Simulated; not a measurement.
# ScNb: a listed cell, distorted in several ways

A set of self-consistent runs on ScNb under moves of single atoms, random distortions, further strains and shifts, swapped elements, distortions that keep the symmetry, to map its energy surface near the listed cell.

Computed with an electronic-structure code (DFT PBEsol, scalar-relativistic, plane waves, PAW, unless a step's input says otherwise).

## (1) The starting structure

The structure is hexagonal, space group P-6m2 (No. 187). The conventional cell has a = 3.066 Å, b = 3.066 Å, c = 5.072 Å, α = 90.00°, β = 90.00°, γ = 120.00°. Around Sc (site symmetry -6m2) lie 6 Sc at 3.07 Å and 6 Nb at 3.09 Å. Around Nb (site symmetry -6m2) lie 6 Nb at 3.07 Å and 6 Sc at 3.09 Å.

Structure file:

```cif
data_structure
_symmetry_space_group_name_H-M 'P-6m2'
_symmetry_Int_Tables_number 187
_cell_length_a 3.0656
_cell_length_b 3.0656
_cell_length_c 5.0722
_cell_angle_alpha 90.000
_cell_angle_beta 90.000
_cell_angle_gamma 120.000
_cell_volume 41.28
loop_
_atom_site_label
_atom_site_type_symbol
_atom_site_symmetry_multiplicity
_atom_site_Wyckoff_symbol
_atom_site_fract_x
_atom_site_fract_y
_atom_site_fract_z
_atom_site_occupancy
Sc1 Sc 1 a 0.00000 0.00000 0.00000 1
Nb1 Nb 1 d 0.33333 0.66667 0.50000 1
```

The structure comes from the Materials Project (structure only).

## (2) A change within the space group

The change: strain xx, yy, zz, yz, xz, xy = -0.8, -0.8, +0.7, +0.0, +0.0, +0.0 %.

Contents of input.yaml:

```yaml
crystal:
  lattice:
    - [3.0406593597, 0.0, 0.0]
    - [-1.5203296798, 2.6332882497, 0.0]
    - [0.0, 0.0, 5.1069385289]
  atoms:
    - { symbol: Sc, position: [0.0, 0.0, 0.0] }
    - { symbol: Nb, position: [0.33333333, 0.66666667, 0.5] }
basis:
  ecutwfc: 420
kpoints:
  mp_grid: { grid: [15, 15, 8] }
hamiltonian:
  xc: pbesol
scf:
  occupations: { method: gaussian, width: 0.1 }
output:
  forces: true
  stress: true
  eigenvalues: true
```

The run is started by

```console
dft run input.yaml --threads 1 --pin off --max-ram 1331MiB --backend cpu --events-out ev --progress --plain --runs-dir out
```

The program printed (excerpt; [...] marks lines left out):

```text
Warning: RAYON_NUM_THREADS=1 ignored (pool sized by the plan → 1); use --threads N
[...]
Pseudopotentials: kind: paw
Pseudopotential: Sc, paw, valence charge 11, recommended cutoff 420 eV (normal), Sc.paw
Pseudopotential: Nb, paw, valence charge 13, recommended cutoff 420 eV (normal), Nb.paw
Functional definition: PBEsol
[...]
Crystal: 2 atoms, lattice volume = 40.891 Å³
Basis set: ecut = 420 eV, 785 PW (Γ), exchange–correlation on 48×48×72 points (8 copies of the dense FFT grid, shifted against one another)
Bands: 16, of which v1, the nominal top of the filled ones, is band 12 counted from 1 (11 counted from 0)
Symmetry: 12 space group operations
Space group: P-6m2 (ITA 187), of the structure as read, at distance tolerance 3.4e-5 Å
k-points: 135 of 1800 (time reversal used)
[...]
SCF iter   1: F=—  HF=-6606.395168 eV  |F-HF|=—  |Δ(HF+E_count)|=         —  Δρ=8.57e-3  dr2=6.33e-2  ethr=1.77e-3  ⟨swp⟩=4.7  Hψ=9083  notcnv=0
[...]
SCF iter   6: F=-6606.386676 eV  HF=-6606.386676 eV  |F-HF|=6.46e-9  |Δ(HF+E_count)|=   3.18e-8  Δρ=6.53e-6  dr2=1.63e-8  ethr=4.17e-10  ⟨swp⟩=5.0  Hψ=8164  notcnv=0
[...]
SCF converged after 6 iterations
Free energy (F): -6606.386676 eV
[...]
E sigma→0 (E₀):  -6606.381946 eV
Entropy (-TS):   -0.009459 eV (-4.730 meV/atom)
Fermi energy:    13.402430 eV
[...]
--- Forces (eV/Å), atoms counted from 1 ---
  atom   1  Sc    -0.00000000    -0.00000000     0.00000000
  atom   2  Nb     0.00000000     0.00000000     0.00000000
[...]
--- Stress (GPa, compression-positive) ---
       -2.519871      -0.000000       0.000000
        0.000000      -2.519871       0.000000
        0.000000       0.000000      -4.628795
  P = ⅓ Tr σ = -3.2228 GPa (-32.228 kbar)
--- Band table (eV; the first three rows and the last of 135) ---
  k-point 0: bands = ["-41.1385", "-35.3490", "-17.3221", "-16.7788", "-16.7788", "-14.0471", "-13.7789", "-13.7789", "7.7549", "10.5537", "14.0346", "14.0346", "14.1625", "14.3665", "15.5336", "15.5336"]
[...]
```

It took 14 s on 1 thread of an x86-64 CPU, shared host; peak memory 0.43 GiB.

## (3) A change within the space group

Against the listed cell: strain xx, yy, zz, yz, xz, xy = -5.3, -5.3, +0.7, +0.0, +0.0, +0.0 %.

input.yaml, as its differences from that of step 2:

```diff
@@ -2,5 +2,5 @@
   lattice:
-    - [3.0406593597, 0.0, 0.0]
-    - [-1.5203296798, 2.6332882497, 0.0]
-    - [0.0, 0.0, 5.1069385289]
+    - [2.9033798052, 0.0, 0.0]
+    - [-1.4516899026, 2.514400668, 0.0]
+    - [0.0, 0.0, 5.1080544116]
   atoms:
```

The run is started by

```console
dft run input.yaml --threads 1 --pin off --max-ram 1331MiB --backend cpu --events-out ev --progress --plain --runs-dir out
```

The program printed (excerpt; [...] marks lines left out):

```text
Warning: RAYON_NUM_THREADS=1 ignored (pool sized by the plan → 1); use --threads N
[...]
[... 4 set-up lines as earlier in the session ...]
[...]
Crystal: 2 atoms, lattice volume = 37.290 Å³
Basis set: ecut = 420 eV, 713 PW (Γ), exchange–correlation on 40×40×72 points (8 copies of the dense FFT grid, shifted against one another)
Bands: 16, of which v1, the nominal top of the filled ones, is band 12 counted from 1 (11 counted from 0)
[... 1 set-up line as earlier in the session ...]
Space group: P-6m2 (ITA 187), of the structure as read, at distance tolerance 3.3e-5 Å
k-points: 135 of 1800 (time reversal used)
[...]
the search or the solves at the SCF's close seem to have found levels that the self-consistency loop had missed (the run counts 1). By its estimate they hold under 1e-12 electrons; where the run keeps them, the occupations were computed again with them
[...]
SCF converged after 6 iterations
Free energy (F): -6606.315250 eV
[...]
E sigma→0 (E₀):  -6606.310288 eV
Entropy (-TS):   -0.009924 eV (-4.962 meV/atom)
Fermi energy:    14.945211 eV
[...]
--- Forces (eV/Å), atoms counted from 1 ---
  atom   1  Sc    -0.00000000    -0.00000000     0.00000000
  atom   2  Nb     0.00000000     0.00000000    -0.00000000
[...]
--- Stress (GPa, compression-positive) ---
        9.533905       0.000000      -0.000000
        0.000000       9.533905       0.000000
       -0.000000       0.000000       1.610057
  P = ⅓ Tr σ = 6.8926 GPa (68.926 kbar)
--- Band table (eV; the first three rows and the last of 135) ---
  k-point 0: bands = ["-39.4440", "-33.5874", "-15.6734", "-14.8954", "-14.8954", "-12.2830", "-11.8718", "-11.8718", "9.1355", "11.8230", "15.5610", "15.6055", "15.6055", "15.6109", "17.2143", "17.2143"]
[...]
```

Run time: 17 s. Hardware: 1 thread of an x86-64 CPU, shared host; peak memory 0.41 GiB.

## (4) One atom moved

The change: atom 2 (Nb) moved by 0.04 Å.

Contents of input.yaml:

```yaml
crystal:
  lattice:
    - [3.0656443612, 0.0, 0.0]
    - [-1.5328221806, 2.6549258957, 0.0]
    - [0.0, 0.0, 5.072194]
  atoms:
    - { symbol: Sc, position: [0.0, 0.0, 0.0] }
    - { symbol: Nb, position: [0.3480121364, 0.66666667, 0.5] }
basis:
  ecutwfc: 420
kpoints:
  mp_grid: { grid: [15, 15, 8] }
hamiltonian:
  xc: pbesol
scf:
  occupations: { method: gaussian, width: 0.1 }
output:
  forces: true
  stress: true
  eigenvalues: true
```

The run is started by

```console
dft run input.yaml --threads 1 --pin off --max-ram 1331MiB --backend cpu --events-out ev --progress --plain --runs-dir out
```

The program printed (excerpt; [...] marks lines left out):

```text
Warning: RAYON_NUM_THREADS=1 ignored (pool sized by the plan → 1); use --threads N
[...]
[... 4 set-up lines as earlier in the session ...]
[...]
Crystal: 2 atoms, lattice volume = 41.283 Å³
Basis set: ecut = 420 eV, 785 PW (Γ), exchange–correlation on 48×48×72 points (8 copies of the dense FFT grid, shifted against one another)
Bands: 16, of which v1, the nominal top of the filled ones, is band 12 counted from 1 (11 counted from 0)
Symmetry: 2 space group operations
Space group: Pm (ITA 6), of the structure as read, at distance tolerance 3.5e-5 Å
k-points: 565 of 1800 (time reversal used)
[...]
SCF iter   1: F=—  HF=-6606.388541 eV  |F-HF|=—  |Δ(HF+E_count)|=         —  Δρ=8.46e-3  dr2=6.21e-2  ethr=1.77e-3  ⟨swp⟩=4.6  Hψ=38083  notcnv=0
[...]
SCF iter   6: F=-6606.380108 eV  HF=-6606.380108 eV  |F-HF|=5.74e-9  |Δ(HF+E_count)|=   3.45e-8  Δρ=6.46e-6  dr2=1.61e-8  ethr=4.17e-10  ⟨swp⟩=4.9  Hψ=33919  notcnv=0
[...]
SCF converged after 6 iterations
Free energy (F): -6606.380108 eV
[...]
E sigma→0 (E₀):  -6606.375255 eV
Entropy (-TS):   -0.009706 eV (-4.853 meV/atom)
Fermi energy:    13.255235 eV
[...]
--- Forces (eV/Å), atoms counted from 1 ---
  atom   1  Sc     0.03139085     0.00067374     0.00000000
  atom   2  Nb    -0.03139249    -0.00067440     0.00000000
[...]
--- Stress (GPa, compression-positive) ---
       -4.008894       0.300613       0.000000
        0.300613      -4.021779       0.000000
        0.000000       0.000000      -4.340131
  P = ⅓ Tr σ = -4.1236 GPa (-41.236 kbar)
--- Band table (eV; the first three rows and the last of 565) ---
  k-point 0: bands = ["-41.3106", "-35.5212", "-17.4926", "-16.9802", "-16.9769", "-14.2187", "-13.9722", "-13.9716", "7.6215", "10.4428", "13.8636", "13.8724", "14.1020", "14.3214", "15.3564", "15.3831"]
[...]
```

Run time: 53 s. Hardware: 1 thread of an x86-64 CPU, shared host; peak memory 0.69 GiB.

## (5) Substitution of an element, cell strained: Nb → Mo, first probe

Against the listed cell: Mo takes all sites of Nb, and lengths are scaled by 0.982 as a first guess of the size; strain xx, yy, zz, yz, xz, xy = +1.5, +1.5, +3.0, +0.0, +0.0, +0.0 %.

Contents of input.yaml:

```yaml
crystal:
  lattice:
    - [3.057086257, 0.0, 0.0]
    - [-1.5285431285, 2.6475143601, 0.0]
    - [0.0, 0.0, 5.1327505293]
  atoms:
    - { symbol: Sc, position: [0.0, 0.0, 0.0] }
    - { symbol: Mo, position: [0.33333333, 0.66666667, 0.5] }
basis:
  ecutwfc: 420
kpoints:
  mp_grid: { grid: [6, 6, 4] }
hamiltonian:
  xc: pbesol
scf:
  occupations: { method: gaussian, width: 0.1 }
output:
  forces: true
  stress: true
  eigenvalues: true
```

The run is started by

```console
dft run input.yaml --threads 1 --pin off --max-ram 1331MiB --backend cpu --events-out ev --progress --plain --runs-dir out
```

The program printed (excerpt; [...] marks lines left out):

```text
Warning: RAYON_NUM_THREADS=1 ignored (pool sized by the plan → 1); use --threads N
[...]
[... 2 set-up lines as earlier in the session ...]
Pseudopotential: Mo, paw, valence charge 14, recommended cutoff 420 eV (normal), Mo.paw
[... 1 set-up line as earlier in the session ...]
[...]
Crystal: 2 atoms, lattice volume = 41.543 Å³
Basis set: ecut = 420 eV, 785 PW (Γ), exchange–correlation on 48×48×72 points (8 copies of the dense FFT grid, shifted against one another)
Bands: 17, of which v1, the nominal top of the filled ones, is band 13 counted from 1 (12 counted from 0)
[... 1 set-up line as earlier in the session ...]
Space group: P-6m2 (ITA 187), of the structure as read, at distance tolerance 3.5e-5 Å
k-points: 21 of 144 (time reversal used)
[...]
SCF iter   1: F=—  HF=-7007.783057 eV  |F-HF|=—  |Δ(HF+E_count)|=         —  Δρ=1.06e-2  dr2=1.00e-1  ethr=1.77e-3  ⟨swp⟩=4.1  Hψ=1466  notcnv=0
[...]
SCF iter   7: F=-7007.774131 eV  HF=-7007.774131 eV  |F-HF|=1.71e-9  |Δ(HF+E_count)|=   2.10e-8  Δρ=1.90e-6  dr2=2.20e-9  ethr=4.00e-10  ⟨swp⟩=3.7  Hψ=1050  notcnv=0
[...]
SCF converged after 7 iterations
Free energy (F): -7007.774131 eV
[...]
E sigma→0 (E₀):  -7007.768303 eV
Entropy (-TS):   -0.011657 eV (-5.829 meV/atom)
Fermi energy:    12.910157 eV
[...]
--- Forces (eV/Å), atoms counted from 1 ---
  atom   1  Sc    -0.00000000     0.00000000     0.00000000
  atom   2  Mo     0.00000000    -0.00000000     0.00000000
[...]
--- Stress (GPa, compression-positive) ---
      -13.718769      -0.000000      -0.000000
       -0.000000     -13.718769      -0.000000
       -0.000000      -0.000000     -18.282475
  P = ⅓ Tr σ = -15.2400 GPa (-152.400 kbar)
--- Band table (eV; the first three rows and the last of 21) ---
  k-point 0: bands = ["-47.7262", "-36.0895", "-21.8185", "-21.5117", "-21.5117", "-14.7554", "-14.5421", "-14.5421", "7.2279", "9.9212", "12.8126", "12.8126", "13.5001", "13.5072", "14.3206", "14.3206", "14.8329"]
[...]
```

Wall time 3.5 s (1 thread of an x86-64 CPU, shared host); peak memory 0.33 GiB.

## (6) One element swapped, cell strained: Nb → Mo

input.yaml, as its differences from that of step 5:

```diff
@@ -11,3 +11,3 @@
 kpoints:
-  mp_grid: { grid: [6, 6, 4] }
+  mp_grid: { grid: [15, 15, 8] }
 hamiltonian:
```

The run is started by

```console
dft run input.yaml --threads 1 --pin off --max-ram 1331MiB --backend cpu --events-out ev --progress --plain --runs-dir out
```

The program printed (excerpt; [...] marks lines left out):

```text
Warning: RAYON_NUM_THREADS=1 ignored (pool sized by the plan → 1); use --threads N
[...]
[... 4 set-up lines as earlier in the session ...]
[...]
Crystal: 2 atoms, lattice volume = 41.543 Å³
Basis set: ecut = 420 eV, 785 PW (Γ), exchange–correlation on 48×48×72 points (8 copies of the dense FFT grid, shifted against one another)
Bands: 17, of which v1, the nominal top of the filled ones, is band 13 counted from 1 (12 counted from 0)
[... 2 set-up lines as earlier in the session ...]
k-points: 135 of 1800 (time reversal used)
[...]
SCF iter   1: F=—  HF=-7007.802709 eV  |F-HF|=—  |Δ(HF+E_count)|=         —  Δρ=8.60e-3  dr2=6.23e-2  ethr=1.77e-3  ⟨swp⟩=4.1  Hψ=9420  notcnv=0
[...]
SCF iter   6: F=-7007.796647 eV  HF=-7007.796647 eV  |F-HF|=9.20e-9  |Δ(HF+E_count)|=   1.77e-8  Δρ=7.26e-6  dr2=2.09e-8  ethr=4.00e-10  ⟨swp⟩=5.3  Hψ=9765  notcnv=0
[...]
SCF converged after 6 iterations
Free energy (F): -7007.796647 eV
[...]
E sigma→0 (E₀):  -7007.791010 eV
Entropy (-TS):   -0.011274 eV (-5.637 meV/atom)
Fermi energy:    12.979566 eV
[...]
--- Forces (eV/Å), atoms counted from 1 ---
  atom   1  Sc    -0.00000000     0.00000000     0.00000000
  atom   2  Mo     0.00000000    -0.00000000     0.00000000
[...]
--- Stress (GPa, compression-positive) ---
      -14.517846      -0.000000      -0.000000
       -0.000000     -14.517846      -0.000000
       -0.000000      -0.000000     -16.785886
  P = ⅓ Tr σ = -15.2739 GPa (-152.739 kbar)
--- Band table (eV; the first three rows and the last of 135) ---
  k-point 0: bands = ["-47.7308", "-36.0758", "-21.8311", "-21.5116", "-21.5116", "-14.7391", "-14.5307", "-14.5307", "7.2279", "9.9272", "12.8162", "12.8162", "13.4951", "13.5128", "14.3125", "14.3125", "14.8434"]
[...]
```

It took 14 s on 1 thread of an x86-64 CPU, shared host; peak memory 0.43 GiB.

## (7) A random distortion, cell strained

Against the listed cell: strain xx, yy, zz, yz, xz, xy = -2.6, -3.8, -1.9, +0.2, -0.7, +0.6 %; atoms moved by 0.15 Å root mean square, at most 0.15 Å.

Contents of input.yaml:

```yaml
crystal:
  lattice:
    - [2.9853857918, 0.0184245226, -0.0228390505]
    - [-1.4767367913, 2.546021167, 0.0160656456]
    - [-0.0377878453, 0.0088763395, 4.9762788115]
  atoms:
    - { symbol: Sc, position: [0.0340001665, 0.0309575496, -0.022061459] }
    - { symbol: Nb, position: [0.2993331635, 0.6357091204, 0.522061459] }
basis:
  ecutwfc: 420
kpoints:
  mp_grid: { grid: [14, 14, 8] }
hamiltonian:
  xc: pbesol
scf:
  occupations: { method: gaussian, width: 0.1 }
output:
  forces: true
  stress: true
  eigenvalues: true
```

The run is started by

```console
dft run input.yaml --threads 1 --pin off --max-ram 1331MiB --backend cpu --events-out ev --progress --plain --runs-dir out
```

The program printed (excerpt; [...] marks lines left out):

```text
Warning: RAYON_NUM_THREADS=1 ignored (pool sized by the plan → 1); use --threads N
[...]
[... 4 set-up lines as earlier in the session ...]
[...]
Crystal: 2 atoms, lattice volume = 37.957 Å³
Basis set: ecut = 420 eV, 725 PW (Γ), exchange–correlation on 40×40×72 points (8 copies of the dense FFT grid, shifted against one another)
Bands: 16, of which v1, the nominal top of the filled ones, is band 12 counted from 1 (11 counted from 0)
Symmetry: 1 space group operations
Space group: P1 (ITA 1), of the structure as read, at distance tolerance 3.4e-5 Å
k-points: 788 of 1568 (time reversal used)
[...]
SCF iter   1: F=—  HF=-6606.238526 eV  |F-HF|=—  |Δ(HF+E_count)|=         —  Δρ=8.29e-3  dr2=3.74e-2  ethr=1.77e-3  ⟨swp⟩=4.7  Hψ=53273  notcnv=0
[...]
SCF iter   6: F=-6606.231250 eV  HF=-6606.231250 eV  |F-HF|=1.28e-8  |Δ(HF+E_count)|=   1.06e-7  Δρ=8.20e-6  dr2=2.47e-8  ethr=4.17e-10  ⟨swp⟩=5.0  Hψ=54175  notcnv=0
[...]
SCF converged after 6 iterations
Free energy (F): -6606.231250 eV
[...]
E sigma→0 (E₀):  -6606.226240 eV
Entropy (-TS):   -0.010019 eV (-5.009 meV/atom)
Fermi energy:    14.653757 eV
[...]
--- Forces (eV/Å), atoms counted from 1 ---
  atom   1  Sc    -0.03225533    -0.12069685     1.26692854
  atom   2  Nb     0.03225417     0.12069166    -1.26689085
[...]
--- Stress (GPa, compression-positive) ---
        4.904254      -0.986906       0.121312
       -0.986906       8.772706      -0.921731
        0.121312      -0.921731       6.571324
  P = ⅓ Tr σ = 6.7494 GPa (67.494 kbar)
--- Band table (eV; the first three rows and the last of 788) ---
  k-point 0: bands = ["-39.7860", "-33.9017", "-16.0664", "-15.3491", "-15.3362", "-12.5977", "-12.2754", "-12.2634", "8.8881", "11.5481", "14.9296", "15.2005", "15.3745", "16.2718", "16.5119", "16.6570"]
[...]
```

It took 71 s on 1 thread of an x86-64 CPU, shared host; peak memory 0.79 GiB.

Sizes of the forces (eV/Å): Sc1 1.27, Nb2 1.27.

## (8) A random distortion, cell strained

What differs from the listed cell: strain xx, yy, zz, yz, xz, xy = -1.7, +0.8, -2.7, +2.0, -0.4, +0.1 %; atoms moved by 0.03 Å root mean square, at most 0.03 Å.

Contents of input.yaml:

```yaml
crystal:
  lattice:
    - [3.014907947, 0.0021459511, -0.0127224241]
    - [-1.5055955254, 2.6762339455, 0.0591942374]
    - [-0.0210496051, 0.1009366606, 4.9373750835]
  atoms:
    - { symbol: Sc, position: [0.0037080066, -0.0049794234, -0.0037616858] }
    - { symbol: Nb, position: [0.3296253234, 0.6716460934, 0.5037616858] }
basis:
  ecutwfc: 420
kpoints:
  mp_grid: { grid: [14, 14, 8] }
hamiltonian:
  xc: pbesol
scf:
  occupations: { method: gaussian, width: 0.1 }
output:
  forces: true
  stress: true
  eigenvalues: true
  populations: true
```

The run is started by

```console
dft run input.yaml --threads 1 --pin off --max-ram 1331MiB --backend cpu --events-out ev --progress --plain --runs-dir out
```

The program printed (excerpt; [...] marks lines left out):

```text
Warning: RAYON_NUM_THREADS=1 ignored (pool sized by the plan → 1); use --threads N
[...]
[... 4 set-up lines as earlier in the session ...]
[...]
Crystal: 2 atoms, lattice volume = 39.837 Å³
Basis set: ecut = 420 eV, 769 PW (Γ), exchange–correlation on 48×48×72 points (8 copies of the dense FFT grid, shifted against one another)
Bands: 16, of which v1, the nominal top of the filled ones, is band 12 counted from 1 (11 counted from 0)
[... 2 set-up lines as earlier in the session ...]
k-points: 788 of 1568 (time reversal used)
[...]
SCF converged after 7 iterations
Free energy (F): -6606.384054 eV
[...]
E sigma→0 (E₀):  -6606.378163 eV
Entropy (-TS):   -0.011782 eV (-5.891 meV/atom)
Fermi energy:    13.828997 eV
[...]
--- Forces (eV/Å), atoms counted from 1 ---
  atom   1  Sc    -0.02750750     0.04087308     0.12649180
  atom   2  Nb     0.02751055    -0.04087550    -0.12653941
[...]
--- Stress (GPa, compression-positive) ---
       -0.329932      -0.343623       0.259273
       -0.343623      -2.397675      -0.947826
        0.259272      -0.947826       1.267889
  P = ⅓ Tr σ = -0.4866 GPa (-4.866 kbar)
--- Band table (eV; the first three rows and the last of 788) ---
  k-point 0: bands = ["-40.6753", "-34.8376", "-16.8984", "-16.3572", "-16.3144", "-13.5363", "-13.2898", "-13.2767", "8.1293", "10.9502", "14.2241", "14.6325", "14.9214", "15.1223", "15.8266", "15.9455"]
[...]
--- Löwdin populations: 2 sites ---
  site symbol       q [e]
     0     Sc     10.6737
     1     Nb     13.1905
  spilling = 0.005659 (of n_electrons = 24.000000)
```

Wall time 89 s (1 thread of an x86-64 CPU, shared host); peak memory 0.8 GiB.

Site by site:

```
atom  Löwdin electrons
 Sc1             10.67
 Nb2             13.19
```

Sizes of the forces (eV/Å): Sc1 0.14, Nb2 0.14.

## (9) Summary of results

| step | case | energy (meV/atom) | pressure (GPa) | largest force (eV/Å) | gap on the mesh (eV) |
| --- | --- | --- | --- | --- | --- |
| 2 | a change within the space group | +0.0 | -3.2 | 0.00 | 0.00 |
| 3 | a change within the space group | +35.8 | 6.9 | 0.00 | 0.00 |
| 4 | one atom moved | +3.3 | -4.1 | 0.03 | 0.00 |
| 6 | one element swapped, cell strained: Nb → Mo | n/a | -15.3 | 0.00 | 0.00 |
| 7 | a random distortion, cell strained | +77.9* | 6.7 | 1.27 | 0.00 |
| 8 | a random distortion, cell strained | +1.9* | -0.5 | 0.14 | 0.00 |

Energies are counted from step 2, with the smearing taken to zero; a star marks another k mesh, which can shift energies by itself, so starred rows don't rank against the others. Other atoms or functionals have another zero of energy (n/a). A gap of 0.00 means none on the mesh at this level.

**Reading.** Among the distorted cells of the listed formula and level the largest force, 1.27 eV/Å, comes in step 7, shared by 2 atoms. The pressure is 6.9 GPa in the smallest cell and -4.1 GPa in the largest; between them shape and moved atoms count too. The distorted cells of the listed formula and level show no gap on the mesh.
